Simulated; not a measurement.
**Molecular dynamics of Li11Hf4O14**

The input (input.yaml):

```yaml
accuracy: low
crystal:
  lattice:
    - [5.329825, 0.0, 0.0]
    - [0.0, 6.02744, 0.0]
    - [-3.543668, 0.0, 9.711607]
  atoms:
    - { symbol: Li, position: [0.78558264, 0.29069342, 0.66571235] }
    - { symbol: Li, position: [0.16130887, 0.9915134, 0.6456961] }
    - { symbol: Li, position: [0.82581975, 0.46644436, 0.87541118] }
    - { symbol: Li, position: [0.24579664, 0.24719042, 0.87858173] }
    - { symbol: Li, position: [0.30019069, 0.73796631, 0.89276823] }
    - { symbol: Li, position: [0.77251137, 0.26808086, 0.12080246] }
    - { symbol: Li, position: [0.72139632, 0.78913269, 0.14158299] }
    - { symbol: Li, position: [0.12422625, 0.48872969, 0.08649314] }
    - { symbol: Li, position: [0.84219687, 5.108e-05, 0.36408752] }
    - { symbol: Li, position: [0.17314311, 0.30197856, 0.32787751] }
    - { symbol: Li, position: [0.23130943, 0.78305789, 0.39716894] }
    - { symbol: Hf, position: [0.2633228, 0.49896639, 0.64118105] }
    - { symbol: Hf, position: [0.73159283, -0.04387895, 0.85738857] }
    - { symbol: Hf, position: [0.25832602, 1.01439357, 0.13766942] }
    - { symbol: Hf, position: [0.72360478, 0.52549485, 0.37844811] }
    - { symbol: O, position: [0.52072442, 0.50963668, 0.51764099] }
    - { symbol: O, position: [0.00918376, 0.28764392, 0.48760607] }
    - { symbol: O, position: [0.99907463, -0.02415219, 0.76893378] }
    - { symbol: O, position: [0.5646682, 0.65381447, 0.83480655] }
    - { symbol: O, position: [0.46707907, 0.18995003, 0.71861481] }
    - { symbol: O, position: [0.05444958, 0.44840693, 0.76302289] }
    - { symbol: O, position: [1.01176786, 0.75582512, 1.01063138] }
    - { symbol: O, position: [0.50367225, 0.01656102, 0.02341683] }
    - { symbol: O, position: [-0.04994228, 0.2079751, -0.0023601] }
    - { symbol: O, position: [0.91663533, 0.53475119, 0.21893234] }
    - { symbol: O, position: [0.48251435, 0.80628296, 0.28550446] }
    - { symbol: O, position: [0.43023307, 0.30637275, 0.23440903] }
    - { symbol: O, position: [0.05071513, 1.03770933, 0.2655041] }
    - { symbol: O, position: [1.0917962, 0.76786863, 0.53032108] }
basis:
  ecutwfc: 420.0
kpoints:
  mp_grid: { grid: [2, 2, 1] }
hamiltonian:
  xc: pbe
  dispersion: d3bj
scf:
  occupations: { method: fermi_dirac, width: 0.05 }
  lower_state_search: "off"
md:
  timestep: 1
  n_steps: 300
  ensemble: nve
  temperature: 1170.0
  initial_velocities: maxwell_boltzmann
  seed: 228720
```

Launched with:

```bash
$ dft run input.yaml --threads 2 --pin off --max-ram 5120MiB --backend cpu --events-out ev --progress --plain --runs-dir out
```

It goes on from the last frame of an earlier run, with new velocities.

Output, in part (step lines):

```
md step     0: t =     0.00 fs  T =  1170.0 K  F+E_penalty+E_count = -73122.29507608 eV  E_kin = 4.234558 eV  conserved = -73118.06051851 eV  (16 SCF iters)
[... lines left out ...]
```

The steps, from the saved trajectory:

```json
{"time (fs)": "0", "T (K)": "1170", "potential energy less start (eV)": "0.000", "conserved less start (meV/atom)": "0.00"}
{"time (fs)": "10", "T (K)": "1218", "potential energy less start (eV)": "-0.173", "conserved less start (meV/atom)": "-0.03"}
{"time (fs)": "20", "T (K)": "1116", "potential energy less start (eV)": "0.197", "conserved less start (meV/atom)": "0.00"}
{"time (fs)": "30", "T (K)": "1144", "potential energy less start (eV)": "0.096", "conserved less start (meV/atom)": "0.01"}
{"time (fs)": "40", "T (K)": "1300", "potential energy less start (eV)": "-0.473", "conserved less start (meV/atom)": "-0.06"}
{"time (fs)": "50", "T (K)": "1076", "potential energy less start (eV)": "0.342", "conserved less start (meV/atom)": "0.02"}
{"time (fs)": "60", "T (K)": "1079", "potential energy less start (eV)": "0.330", "conserved less start (meV/atom)": "-0.01"}
{"time (fs)": "70", "T (K)": "1137", "potential energy less start (eV)": "0.118", "conserved less start (meV/atom)": "-0.02"}
{"time (fs)": "80", "T (K)": "1150", "potential energy less start (eV)": "0.073", "conserved less start (meV/atom)": "-0.01"}
{"time (fs)": "90", "T (K)": "1193", "potential energy less start (eV)": "-0.085", "conserved less start (meV/atom)": "-0.02"}
{"time (fs)": "100", "T (K)": "1177", "potential energy less start (eV)": "-0.027", "conserved less start (meV/atom)": "-0.02"}
{"time (fs)": "110", "T (K)": "1095", "potential energy less start (eV)": "0.273", "conserved less start (meV/atom)": "0.01"}
{"time (fs)": "120", "T (K)": "1214", "potential energy less start (eV)": "-0.161", "conserved less start (meV/atom)": "-0.03"}
{"time (fs)": "130", "T (K)": "1244", "potential energy less start (eV)": "-0.268", "conserved less start (meV/atom)": "-0.01"}
{"time (fs)": "140", "T (K)": "1222", "potential energy less start (eV)": "-0.190", "conserved less start (meV/atom)": "-0.01"}
{"time (fs)": "150", "T (K)": "1183", "potential energy less start (eV)": "-0.047", "conserved less start (meV/atom)": "0.01"}
{"time (fs)": "160", "T (K)": "1197", "potential energy less start (eV)": "-0.097", "conserved less start (meV/atom)": "0.01"}
{"time (fs)": "170", "T (K)": "1330", "potential energy less start (eV)": "-0.578", "conserved less start (meV/atom)": "-0.02"}
{"time (fs)": "180", "T (K)": "1314", "potential energy less start (eV)": "-0.522", "conserved less start (meV/atom)": "-0.03"}
{"time (fs)": "190", "T (K)": "1035", "potential energy less start (eV)": "0.490", "conserved less start (meV/atom)": "0.02"}
{"time (fs)": "200", "T (K)": "935", "potential energy less start (eV)": "0.851", "conserved less start (meV/atom)": "0.02"}
{"time (fs)": "210", "T (K)": "1114", "potential energy less start (eV)": "0.201", "conserved less start (meV/atom)": "0.01"}
{"time (fs)": "220", "T (K)": "1405", "potential energy less start (eV)": "-0.853", "conserved less start (meV/atom)": "-0.03"}
{"time (fs)": "230", "T (K)": "1332", "potential energy less start (eV)": "-0.588", "conserved less start (meV/atom)": "-0.05"}
{"time (fs)": "240", "T (K)": "910", "potential energy less start (eV)": "0.942", "conserved less start (meV/atom)": "0.03"}
{"time (fs)": "250", "T (K)": "934", "potential energy less start (eV)": "0.853", "conserved less start (meV/atom)": "0.00"}
{"time (fs)": "260", "T (K)": "1226", "potential energy less start (eV)": "-0.205", "conserved less start (meV/atom)": "-0.05"}
{"time (fs)": "270", "T (K)": "1070", "potential energy less start (eV)": "0.361", "conserved less start (meV/atom)": "-0.04"}
{"time (fs)": "280", "T (K)": "860", "potential energy less start (eV)": "1.124", "conserved less start (meV/atom)": "0.03"}
{"time (fs)": "290", "T (K)": "1217", "potential energy less start (eV)": "-0.169", "conserved less start (meV/atom)": "-0.01"}
{"time (fs)": "300", "T (K)": "1496", "potential energy less start (eV)": "-1.182", "conserved less start (meV/atom)": "-0.08"}
```

The run went to its last step. The conserved energy stayed within 0.084 meV per atom of its start (net change -0.079 meV per atom), so the integration is sound. A run of 0.3 ps of so small a system gives no equilibrium averages. Limits of this set-up: coarse k mesh, odd electron count without spin, no spin, though dangling bonds at a vacancy may carry it, a small cell, in which the defect meets its images, a typed lattice constant that wasn't relaxed here, low accuracy level.

Mean squared displacements from the first frame to the last, about the centre of mass: Li 0.19 Å², Hf 0.03 Å², O 0.20 Å².

Last frame:

```xyz
29
Lattice="5.3298 0.0000 0.0000 0.0000 6.0274 0.0000 -3.5437 0.0000 9.7116" Properties=species:S:1:pos:R:3
Li 1.867 1.535 6.107
Li -1.625 6.019 5.869
Li 1.376 2.937 8.695
Li -2.152 1.297 8.451
Li -2.079 4.714 8.497
Li 3.561 1.304 1.371
Li 3.574 4.580 1.314
Li 0.202 2.879 1.450
Li 3.109 0.185 3.724
Li -0.124 1.403 3.273
Li -0.081 4.399 3.650
Hf -0.777 3.102 6.303
Hf 0.755 -0.048 8.407
Hf 0.897 5.948 1.263
Hf 2.622 3.144 3.619
O 0.854 2.834 4.942
O -1.651 1.579 4.969
O 2.484 -0.057 7.193
O -0.059 4.270 7.664
O 0.075 1.467 7.287
O -2.529 2.949 7.531
O 1.492 4.761 9.849
O 2.555 0.107 0.049
O -0.006 1.447 0.114
O 4.135 2.849 2.462
O 1.508 4.421 2.325
O 1.836 1.433 2.531
O -0.867 5.772 2.520
O 3.438 4.452 4.924
```

Time of the run: 26 min on 2 threads of Arm Neoverse V1 (shared host), peak memory 0.97 GiB.
